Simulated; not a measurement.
# Ionising indium step by step, In²⁺ to In⁹⁺

How much does each further electron of indium cost? Each ion is computed in its NIST ground configuration. Each value is a difference of total energies (Δ-SCF).

Method: Dirac Kohn-Sham, PBE, spin-unpolarised, spherical densities, finite nucleus; open shells are shared between the two j in proportion to 2j + 1. Code: a radial shooting solver on a logarithmic mesh, Libxc functionals.

### 1 The system

- element: indium (Z = 49)
- charges: 2 to 9
- first configuration: [Kr] 4d10 5s1
- last configuration: [Kr] 4d4

Outer shells as boxes (Hund's rule):

In²⁺
```
[Kr] core
4d [↑↓][↑↓][↑↓][↑↓][↑↓]
5s [↑ ]
```

In⁹⁺
```
[Kr] core
4d [↑ ][↑ ][↑ ][↑ ][  ]
```

### 2 In²⁺, [Kr] 4d10 5s1

Settings of this run:

```text
Z 49
configuration [Kr] 4d10 5s1
relativity Dirac
functional pbe,pbe
spin unpolarised
j_filling average
nucleus finite rms 4.6156 fm
c 137.035999084
```

### 3 In³⁺, [Kr] 4d10

Changes since step 2:

```diff
@@ -1,3 +1,3 @@
 Z 49
-configuration [Kr] 4d10 5s1
+configuration [Kr] 4d10
 relativity Dirac
```

### 4 In⁴⁺, [Kr] 4d9

Changes since step 3:

```diff
@@ -1,3 +1,3 @@
 Z 49
-configuration [Kr] 4d10
+configuration [Kr] 4d9 5s0 5p0
 relativity Dirac
```

### 5 In⁵⁺, [Kr] 4d8

Changes since step 4:

```diff
@@ -1,3 +1,3 @@
 Z 49
-configuration [Kr] 4d9 5s0 5p0
+configuration [Kr] 4d8
 relativity Dirac
```

### 6 In⁶⁺, [Kr] 4d7

Changes since step 5:

```diff
@@ -1,3 +1,3 @@
 Z 49
-configuration [Kr] 4d8
+configuration [Kr] 4d7
 relativity Dirac
```

### 7 In⁷⁺, [Kr] 4d6

Changes since step 6:

```diff
@@ -1,3 +1,3 @@
 Z 49
-configuration [Kr] 4d7
+configuration [Kr] 4d6
 relativity Dirac
```

### 8 In⁸⁺, [Kr] 4d5

Changes since step 7:

```diff
@@ -1,3 +1,3 @@
 Z 49
-configuration [Kr] 4d6
+configuration [Kr] 4d5
 relativity Dirac
```

### 9 In⁹⁺, [Kr] 4d4

Changes since step 8:

```diff
@@ -1,3 +1,3 @@
 Z 49
-configuration [Kr] 4d5
+configuration [Kr] 4d4 5s0 5p0
 relativity Dirac
```

Before running it: what results should come out? Wanted: for each run, species; configuration; Δ-SCF; −ε(HOMO); NIST; error.

**Answer**, as computed:

| species | configuration | Δ-SCF (eV) | −ε(HOMO) (eV) | NIST (eV) | error (%) |
| --- | --- | --- | --- | --- | --- |
| In²⁺ | [Kr] 4d10 5s1 | 28.319 | 23.667 | 28.044 (exp.) | +1.0 |
| In³⁺ | [Kr] 4d10 | 56.384 | 47.522 | 55.45 (exp.) | +1.7 |
| In⁴⁺ | [Kr] 4d9 | 74.189 | 64.715 | 69 (semi-emp.) | +7.1 |
| In⁵⁺ | [Kr] 4d8 | 93.081 | 83.058 | 90 (theory) | +3.4 |
| In⁶⁺ | [Kr] 4d7 | 112.96 | 102.43 | 109 (theory) | +3.6 |
| In⁷⁺ | [Kr] 4d6 | 133.74 | 122.75 | 130 (theory) | +2.8 |
| In⁸⁺ | [Kr] 4d5 | 155.38 | 143.94 | 156 (theory) | -0.4 |

What this shows: Reference values: NIST Atomic Spectra Database (exp. measured, semi-emp. semi-empirical, theory a theoretical value adopted there). The steepest step, after dividing by the final charge, comes at In³⁺ in [Kr] 4d10, where the value goes from 28.319 to 56.384 eV. There the highest level belongs to another shell. Against the measured or semi-empirical entries the Δ-SCF values err by +3.2 % on average (signed), at worst +7.1 % (In⁴⁺). Minus the highest eigenvalue gives 84 to 93 % of the Δ-SCF value along the ladder. Spin polarisation and multiplet splitting are left out, so open shells lie too high by an amount that depends on their filling. Sharing an open shell by 2j + 1 raises it above the true ground level by a part of the spin-orbit splitting, which enters the differences from NIST.

**Sources of the measured values.**

NIST Atomic Spectra Database reports: ionisation energy of In²⁺ 28.0441 eV; ionisation energy of In³⁺ 55.45 ± 0.04 eV.

Timing: 8 timed runs behind this needed 0.14 to 5.3 s of wall time each (median 0.14 s), on one thread (processor not recorded).
